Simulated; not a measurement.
## Molecular dynamics of Li$_{3}$Sc$_{2}$P$_{2}$C$_{2}$O$_{14}$, charge -1

input.yaml

```yaml
accuracy: low
crystal:
  lattice:
    - [5.0228, 0.0, 0.0]
    - [0.0, 6.577452, 0.0]
    - [-0.143005, 0.0, 8.602678]
  atoms:
    - { symbol: Li, position: [0.2506341, 1.10768649, 0.83610124] }
    - { symbol: Li, position: [-0.1166975, 0.67560697, 0.86338892] }
    - { symbol: Li, position: [0.77993009, -0.02088238, 0.22892242] }
    - { symbol: Sc, position: [0.7737547, 0.27278025, 0.67503215] }
    - { symbol: Sc, position: [0.21070547, 0.70549219, 0.32946894] }
    - { symbol: P, position: [0.68079658, 0.75795859, 0.5887925] }
    - { symbol: P, position: [0.25678551, 0.2375627, 0.44161154] }
    - { symbol: C, position: [0.7321614, 0.27037202, 0.98988928] }
    - { symbol: C, position: [0.26307506, 0.7881061, 0.02371997] }
    - { symbol: O, position: [0.30924412, 0.84265956, 0.88996045] }
    - { symbol: O, position: [0.94342588, 0.28082804, 0.90568302] }
    - { symbol: O, position: [0.50066514, 0.28530278, 0.90373291] }
    - { symbol: O, position: [0.73486917, 0.96482527, 0.66970521] }
    - { symbol: O, position: [0.83025111, 0.59023489, 0.67450099] }
    - { symbol: O, position: [0.1539236, 0.26891548, 0.6072055] }
    - { symbol: O, position: [0.38549093, 0.71581527, 0.57256809] }
    - { symbol: O, position: [0.56611101, 0.26429207, 0.48669061] }
    - { symbol: O, position: [0.79296059, 0.76688895, 0.40121335] }
    - { symbol: O, position: [0.1786348, 0.40985735, 0.33189118] }
    - { symbol: O, position: [0.21176019, 0.04172363, 0.35877634] }
    - { symbol: O, position: [0.45026742, 0.79889208, 0.13598553] }
    - { symbol: O, position: [0.02205468, 0.76376004, 0.0816402] }
    - { symbol: O, position: [0.74020175, 0.2498147, 0.13089532] }
total_charge: -1
basis:
  ecutwfc: 420.0
kpoints:
  mp_grid: { grid: [2, 2, 1] }
hamiltonian:
  xc: pbe
scf:
  occupations: { method: fermi_dirac, width: 0.05 }
  lower_state_search: "off"
md:
  timestep: 1
  n_steps: 260
  ensemble: nvt_nose_hoover
  temperature: 1920.0
  initial_velocities: maxwell_boltzmann
  seed: 35135
  nose_hoover: { tau: 200.0, chain_length: 3 }
```

Launched with:

```bash
$ dft run input.yaml --threads 1 --pin off --max-ram 3072MiB --backend cpu --events-out ev --progress --plain --runs-dir out
```

It goes on from the last frame of an earlier run, with new velocities.

Output, in part (step lines):

```
md step     0: t =     0.00 fs  T =  1920.0 K  F+E_penalty+E_count = -14854.89140303 eV  E_kin = 5.459942 eV  conserved = -14849.43146067 eV  (11 SCF iters)
md step     1: t =     1.00 fs  T =  1908.2 K  F+E_penalty+E_count = -14854.85740980 eV  E_kin = 5.426396 eV  conserved = -14849.43101429 eV  (9 SCF iters)
md step     2: t =     2.00 fs  T =  1854.3 K  F+E_penalty+E_count = -14854.70212342 eV  E_kin = 5.273226 eV  conserved = -14849.42890001 eV  (9 SCF iters)
md step     3: t =     3.00 fs  T =  1769.7 K  F+E_penalty+E_count = -14854.45824707 eV  E_kin = 5.032536 eV  conserved = -14849.42572581 eV  (9 SCF iters)
md step     4: t =     4.00 fs  T =  1671.3 K  F+E_penalty+E_count = -14854.17499734 eV  E_kin = 4.752642 eV  conserved = -14849.42240016 eV  (9 SCF iters)
md step     5: t =     5.00 fs  T =  1576.9 K  F+E_penalty+E_count = -14853.90411102 eV  E_kin = 4.484365 eV  conserved = -14849.41984969 eV  (6 SCF iters)
md step     6: t =     6.00 fs  T =  1500.6 K  F+E_penalty+E_count = -14853.68570286 eV  E_kin = 4.267251 eV  conserved = -14849.41864937 eV  (4 SCF iters)
md step     7: t =     7.00 fs  T =  1449.2 K  F+E_penalty+E_count = -14853.53945506 eV  E_kin = 4.121007 eV  conserved = -14849.41878171 eV  (4 SCF iters)
[... lines left out ...]
md step   260: t =   260.00 fs  T =  1604.2 K  F+E_penalty+E_count = -14852.16542156 eV  E_kin = 4.561999 eV  conserved = -14849.42535945 eV  (9 SCF iters)
```

The steps, from the saved trajectory:

```tsv
time (fs)	T (K)	potential energy less start (eV)	conserved less start (meV/atom)
0.0	1920	0.000	0.00
8.0	1423	1.427	0.51
16.0	1525	1.135	0.30
24.0	1507	1.191	0.23
32.0	1166	2.172	0.42
40.0	1095	2.389	0.60
48.0	1404	1.521	0.21
56.0	1304	1.828	0.30
64.0	1280	1.923	0.39
72.0	1035	2.654	0.66
80.0	1779	0.559	-0.04
88.0	1261	2.092	0.64
96.0	1689	0.913	0.27
104.0	1329	1.993	0.44
112.0	1426	1.757	0.06
120.0	952	3.164	0.63
128.0	1357	2.057	0.39
136.0	1191	2.598	0.57
144.0	1782	0.977	0.13
152.0	1677	1.375	0.43
160.0	1577	1.745	0.56
168.0	1789	1.234	0.30
176.0	1142	3.155	0.56
184.0	1492	2.227	0.39
192.0	1421	2.522	0.53
200.0	1477	2.433	0.14
208.0	1701	1.886	0.30
216.0	1446	2.716	0.70
224.0	2019	1.168	0.25
232.0	1930	1.535	0.33
240.0	1551	2.698	0.59
248.0	1903	1.774	0.16
256.0	1221	3.797	0.87
```

All steps were run. The conserved energy stayed within 0.99 meV per atom of its start (net change 0.27 meV per atom), so the integration is sound. The mean temperature of the second half is 18 % below the set value. A run of 0.26 ps of so small a system gives no equilibrium averages. Limits of this set-up: coarse k mesh, low accuracy level, charged cell in a uniform background, uncorrected.

Mean squared displacements from the first frame to the last, about the centre of mass: Li 1.86 Å², Sc 0.09 Å², P 0.06 Å², C 0.16 Å², O 0.16 Å².

Last frame:

```xyz
23
Lattice="5.0228 0.0000 0.0000 0.0000 6.5775 0.0000 -0.1430 0.0000 8.6027" Properties=species:S:1:pos:R:3
Li 1.361 7.343 7.237
Li -2.102 4.705 7.695
Li 4.062 1.499 2.832
Sc 4.076 1.961 6.069
Sc 1.079 4.575 2.796
P 3.469 5.160 4.861
P 1.371 1.555 3.703
C 3.510 1.498 8.490
C 0.848 5.057 0.255
O 1.036 5.676 7.863
O 4.694 1.753 8.077
O 2.548 1.984 7.748
O 3.805 6.362 5.616
O 4.220 3.978 5.739
O 0.582 1.630 5.030
O 1.818 4.909 4.934
O 2.819 1.802 4.042
O 4.009 4.915 3.433
O 0.732 2.667 3.008
O 1.345 0.086 2.868
O 1.810 4.402 0.925
O -0.430 4.974 0.501
O 3.515 1.357 1.156
```

Time of the run: 16 min on 1 thread of Arm Neoverse V2, with other jobs on the host, peak memory 0.63 GiB.
